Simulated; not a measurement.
# AuF₃HOP: single points with varied inputs, part 2 of 2

Gaussian basis; the settings change from run to run.

## (7) wPBEh/def2-mTZVPP

Set apart from the defaults: charge -1, multiplicity 2.

Contents of in.yaml:

```yaml
crystal:
  periodic: [false, false, false]
  atoms:
    - {symbol: O, position_ang: [1.446093, -2.480656, 0.226582]}
    - {symbol: Au, position_ang: [0.506386, -0.782913, 0.093536]}
    - {symbol: P, position_ang: [-0.466146, 1.132002, -0.015261]}
    - {symbol: F, position_ang: [-1.899881, 1.165244, -0.590090]}
    - {symbol: F, position_ang: [0.178088, 2.246276, -0.871536]}
    - {symbol: F, position_ang: [-0.694404, 1.925565, 1.291532]}
    - {symbol: H, position_ang: [0.929863, -3.205509, -0.134764]}
basis:
  gaussian: {orbitals: def2-mTZVPP}
total_charge: -1
magnetization: {spin_polarized: true, initial_magnetization: 1}
hamiltonian: {xc: {name: wPBEh}}
```

Started as:

```bash
dft run in.yaml --threads 4 --pin off --events-out ev --progress --plain --max-ram 10444MiB
```

What it wrote:

```text
Functional definition: wPBEh
  name "wPBEh"
  cite "Heyd, Scuseria & Ernzerhof, J. Chem. Phys. 118, 8207 (2003) doi:10.1063/1.1564060"
  cite "Krukau, Vydrov, Izmaylov & Scuseria, J. Chem. Phys. 125, 224106 (2006) doi:10.1063/1.2404663"
  cite "Heyd & Scuseria, J. Chem. Phys. 120, 7274 (2004) doi:10.1063/1.1668634"
  cite "Ernzerhof & Perdew, J. Chem. Phys. 109, 3313 (1998) doi:10.1063/1.476928"
  cite "Perdew, Burke & Ernzerhof, Phys. Rev. Lett. 77, 3865 (1996) doi:10.1103/PhysRevLett.77.3865"
  parent pbe
  parameter a = 0.25
  parameter omega = 0.11/bohr
  exchange = wpbe_x - a*pbe_x_sr(omega) + a*exact_x_sr(omega)
  correlation = pbe_c
1342 factors; their error is unknown
103 factors; integrals over basis functions are off by at most 9.9e-7 eV
mean field evaluation 1: about -23184.9674 eV, gradient 4.0e1 eV
mean field evaluation 2: about -23029.0928 eV, gradient 1.6e2 eV
mean field evaluation 4: about -23190.7746 eV, gradient 1.6e1 eV
mean field evaluation 8: about -23191.6216 eV, gradient 1.6e-1 eV
mean field evaluation 16: about -23191.7454 eV, gradient 2.5e-3 eV
mean field evaluation 32: about -23191.7454 eV, gradient 1.0e-5 eV
mean field -23191.74539461 eV, -852.2809233223 hartree, gradient 5.6e-6 eV, S^2 0.752951; 3 other end points of the search recorded, 0 dependent functions left out
reference -23191.74544684 eV, -852.2809252416 hartree; 36, 35 occupied and 128, 129 virtual orbitals, 1342 factors
Total energy: -23191.74544684 eV, -852.2809252416 hartree
```

It took 13 s on 4 threads of Arm Neoverse V1, shared host; peak memory 0.72 GiB.

⟨S²⟩ 0.753.

## (8) PBE-QIDH/def2-mTZVPP

This run has unrestricted orbitals, atoms shaken by 0.08 Å, density fitting with def2-universal-jkfit.

Contents of in.yaml:

```yaml
crystal:
  periodic: [false, false, false]
  atoms:
    - {symbol: O, position_ang: [1.335084, -2.628161, 0.301333]}
    - {symbol: Au, position_ang: [0.486910, -0.777116, 0.091318]}
    - {symbol: P, position_ang: [-0.487276, 1.319505, -0.078133]}
    - {symbol: F, position_ang: [-1.877742, 1.171499, -0.618129]}
    - {symbol: F, position_ang: [0.290352, 2.326531, -0.767108]}
    - {symbol: F, position_ang: [-0.730950, 1.924092, 1.371164]}
    - {symbol: H, position_ang: [1.026666, -3.209549, -0.176554]}
basis:
  gaussian: {orbitals: def2-mTZVPP, fitting: {mean_field: def2-universal-jkfit}}
magnetization: {spin_polarized: true, initial_magnetization: 0}
hamiltonian: {xc: {name: PBE-QIDH}}
output: {forces: true}
```

The command is unchanged.

What it wrote:

```text
Functional definition: PBE-QIDH
  name "PBE-QIDH"
  cite "Brémond, Sancho-García, Pérez-Jiménez & Adamo, J. Chem. Phys. 141, 031101 (2014) doi:10.1063/1.4890314"
  cite "Perdew, Burke & Ernzerhof, Phys. Rev. Lett. 77, 3865 (1996) doi:10.1103/PhysRevLett.77.3865"
  parameter a = 3^(-1/3)
  parameter c = 1/3
  exchange = (1 - a)*pbe_x + a*exact_x
  correlation = (1 - c)*pbe_c + c*(mp2_os + mp2_ss)
701 factors; integrals over basis functions are off by at most 1.6e0 eV
mean field evaluation 1: about -23156.4796 eV, gradient 4.7e1 eV
mean field evaluation 2: about -23156.4797 eV, gradient 4.7e1 eV
mean field evaluation 4: about -23164.2012 eV, gradient 7.6e0 eV
mean field evaluation 8: about -23164.4319 eV, gradient 7.8e-2 eV
mean field evaluation 16: about -23164.4319 eV, gradient 8.9e-5 eV
mean field -23164.43191444 eV, -851.2771714397 hartree, gradient 4.5e-6 eV, S^2 0.000000; 0 other end points of the search recorded, 0 dependent functions left out
9 core orbitals not correlated: weight in the atoms' cores, before any rotation towards them, 1.000 or more for the frozen orbitals, at most 0.000 for the correlated occupied ones
reference -23164.43192739 eV, -851.2771719156 hartree; 26, 26 occupied and 129, 129 virtual orbitals, 701 factors
second order -36.44626082 eV of doubles, -0.00000000 eV of singles
the calculation of the forces begins
Total energy: -23176.58068100 eV, -851.7236303760 hartree
Atom 0 at     1.335084    -2.628161     0.301333 Å, force     4.568502    10.773707     7.767201 eV/Å
Atom 1 at     0.486910    -0.777116     0.091318 Å, force    -0.070133     0.108736    -0.217657 eV/Å
Atom 2 at    -0.487276     1.319505    -0.078133 Å, force     1.230924    -7.567166     5.447619 eV/Å
Atom 3 at    -1.877742     1.171499    -0.618129 Å, force    -1.904327     1.297138    -1.039879 eV/Å
Atom 4 at     0.290352     2.326531    -0.767108 Å, force     1.498411     4.292042    -2.509793 eV/Å
Atom 5 at    -0.730950     1.924092     1.371164 Å, force    -0.170346     0.372306    -1.618146 eV/Å
Atom 6 at     1.026666    -3.209549    -0.176554 Å, force    -5.153033    -9.276763    -7.829346 eV/Å
Dipole moment:    -0.596914     1.061518    -0.395578 e Å
```

It took 15 s on 4 threads of Arm Neoverse V1, shared host; peak memory 0.59 GiB.

Largest force 14.045 eV/Å, dipole 6.15 D, ⟨S²⟩ 0.000.

## (9) PBE-QIDH/def2-TZVPD

Set apart from the defaults: atoms shaken by 0.15 Å, finite nuclei.

Contents of in.yaml:

```yaml
crystal:
  periodic: [false, false, false]
  atoms:
    - {symbol: O, position_ang: [1.484335, -2.386606, 0.310458]}
    - {symbol: Au, position_ang: [0.495629, -0.632984, 0.109892]}
    - {symbol: P, position_ang: [-0.543519, 1.128766, 0.143002]}
    - {symbol: F, position_ang: [-1.755378, 1.409169, -0.594599]}
    - {symbol: F, position_ang: [-0.219859, 2.285139, -0.785385]}
    - {symbol: F, position_ang: [-0.634107, 2.294972, 1.300854]}
    - {symbol: H, position_ang: [0.931889, -3.187132, -0.306238]}
basis:
  gaussian: {orbitals: def2-TZVPD, nuclear_model: gaussian}
hamiltonian: {xc: {name: PBE-QIDH}}
```

Same command.

What it wrote:

```text
Functional definition: PBE-QIDH
  name "PBE-QIDH"
  cite "Brémond, Sancho-García, Pérez-Jiménez & Adamo, J. Chem. Phys. 141, 031101 (2014) doi:10.1063/1.4890314"
  cite "Perdew, Burke & Ernzerhof, Phys. Rev. Lett. 77, 3865 (1996) doi:10.1103/PhysRevLett.77.3865"
  parameter a = 3^(-1/3)
  parameter c = 1/3
  exchange = (1 - a)*pbe_x + a*exact_x
  correlation = (1 - c)*pbe_c + c*(mp2_os + mp2_ss)
1731 factors; integrals over basis functions are off by at most 1.1e-3 eV
mean field evaluation 1: about -23155.1102 eV, gradient 6.7e1 eV
mean field evaluation 2: about -23155.4706 eV, gradient 6.7e1 eV
mean field evaluation 4: about -23162.6973 eV, gradient 1.7e1 eV
mean field evaluation 8: about -23163.2054 eV, gradient 1.1e0 eV
mean field evaluation 16: about -23163.2085 eV, gradient 3.2e-3 eV
mean field -23163.20849893 eV, -851.2322117489 hartree, gradient 3.5e-6 eV, S^2 0.000000; 0 other end points of the search recorded, 0 dependent functions left out
9 core orbitals not correlated: weight in the atoms' cores, before any rotation towards them, 1.000 or more for the frozen orbitals, at most 0.000 for the correlated occupied ones
reference -23163.20851926 eV, -851.2322124963 hartree; 26, 26 occupied and 220, 220 virtual orbitals, 1731 factors
second order -49.74986217 eV of doubles, -0.00000000 eV of singles
Total energy: -23179.79180665 eV, -851.8416370673 hartree
```

It took 9 s on 4 threads of Arm Neoverse V1, shared host; peak memory 0.8 GiB.

## (10) RPBE/def2-mTZVP

Set apart from the defaults: finite nuclei, D3(BJ) with three-body dispersion, relativity set to none.

Contents of in.yaml:

```yaml
crystal:
  periodic: [false, false, false]
  atoms:
    - {symbol: O, position_ang: [1.446093, -2.480656, 0.226582]}
    - {symbol: Au, position_ang: [0.506386, -0.782913, 0.093536]}
    - {symbol: P, position_ang: [-0.466146, 1.132002, -0.015261]}
    - {symbol: F, position_ang: [-1.899881, 1.165244, -0.590090]}
    - {symbol: F, position_ang: [0.178088, 2.246276, -0.871536]}
    - {symbol: F, position_ang: [-0.694404, 1.925565, 1.291532]}
    - {symbol: H, position_ang: [0.929863, -3.205509, -0.134764]}
basis:
  gaussian: {orbitals: def2-mTZVP, nuclear_model: gaussian}
hamiltonian: {xc: {name: RPBE}, dispersion: d3bjatm, pseudopotentials: {relativity: none}}
output: {forces: true}
```

The command is unchanged.

What it wrote:

```text
Functional definition: RPBE
  name "RPBE"
  cite "Hammer, Hansen & Nørskov, Phys. Rev. B 59, 7413 (1999) doi:10.1103/PhysRevB.59.7413"
  cite "Perdew, Burke & Ernzerhof, Phys. Rev. Lett. 77, 3865 (1996) doi:10.1103/PhysRevLett.77.3865"
  parameter kappa = 0.804
  parameter beta = 0.06672455060314922
  exchange = rpbe_x(kappa = kappa, mu = beta*pi^2/3)
  correlation = pbe_c(beta = beta)
1172 factors; their error is unknown
mean field evaluation 1: about -23193.2009 eV, gradient 8.3e1 eV
mean field evaluation 2: about -22996.6885 eV, gradient 2.4e2 eV
mean field evaluation 4: about -23203.2571 eV, gradient 2.5e1 eV
mean field evaluation 8: about -23204.1402 eV, gradient 3.1e-1 eV
mean field evaluation 16: about -23204.1215 eV, gradient 1.1e-4 eV
mean field -23204.12152999 eV, -852.7357379085 hartree, gradient 2.3e-5 eV, S^2 0.000000; 0 other end points of the search recorded, 0 dependent functions left out
the calculation of the forces begins
reference -23204.12157382 eV, -852.7357395194 hartree; 35, 35 occupied and 107, 107 virtual orbitals, 1172 factors
Total energy: -23205.35628966 eV, -852.7811144896 hartree
Atom 0 at     1.446093    -2.480656     0.226582 Å, force     0.855220    -0.081108     0.374459 eV/Å
Atom 1 at     0.506386    -0.782913     0.093536 Å, force    -0.085621    -0.067564    -0.047747 eV/Å
Atom 2 at    -0.466146     1.132002    -0.015261 Å, force     0.855010    -1.601252     0.108726 eV/Å
Atom 3 at    -1.899881     1.165244    -0.590090 Å, force    -1.768564    -0.068781    -0.725535 eV/Å
Atom 4 at     0.178088     2.246276    -0.871536 Å, force     0.870723     1.361393    -1.094011 eV/Å
Atom 5 at    -0.694404     1.925565     1.291532 Å, force    -0.250666     0.948934     1.686537 eV/Å
Atom 6 at     0.929863    -3.205509    -0.134764 Å, force    -0.476103    -0.491622    -0.302429 eV/Å
Dipole moment:    -0.415125     0.361384    -0.126026 e Å
```

Wall time 1.4 s (4 threads of Arm Neoverse V1, shared host).

Largest force 1.952 eV/Å, dipole 2.71 D.

## (11) The runs in one table

| level | charge | multiplicity | geometry | functions | energy (eV) | time |
| --- | --- | --- | --- | --- | --- | --- |
| CAM-B3LYP/def2-mTZVP | 0 | 1 | shaken | 142 | -23096.087 | 2.9 s |
| wB97X-V/def2-TZVP | 0 | 1 | shaken | 207 | -23199.304 | 6.5 s |
| B97M-V/def2-SVP | 0 | 1 | shaken | 111 | -23178.154 | 6.5 s |
| wB97X/def2-SVPD | 0 | 1 | relaxed | 159 | -23187.354 | 6 s |
| B97/def2-TZVP | 0 | 1 | scaled | 207 | -23200.365 | 8 s |
| wPBEh/def2-mTZVPP | -1 | 2 | relaxed | 164 | -23191.745 | 13 s |
| PBE-QIDH/def2-mTZVPP | 0 | 1 | shaken | 164 | -23176.581 | 15 s |
| PBE-QIDH/def2-TZVPD | 0 | 1 | shaken | 255 | -23179.792 | 9 s |
| RPBE/def2-mTZVP | 0 | 1 | relaxed | 142 | -23205.356 | 1.4 s |

## (12) Results

What follows sums up all 2 parts.

| quantity | value |
| --- | --- |
| runs | 9 |
| quickest | RPBE/def2-mTZVP, 1.4 s |
| slowest | PBE-QIDH/def2-mTZVPP, 15 s |
| spread of total energies, same state and geometry | 18.0 eV |

**Reading.** Run time spans a factor of 10, from RPBE/def2-mTZVP to PBE-QIDH/def2-mTZVPP. The jobs differ in tasks and options as well as level. The totals spread over 18 eV; they can't be compared across methods or bases. At the PBE0-D4/def2-TZVP geometry and in the same state, runs without warnings or point charges leave forces up to 1.95 eV/Å (RPBE/def2-mTZVP), against 581.6 eV/Å where the atoms were moved.
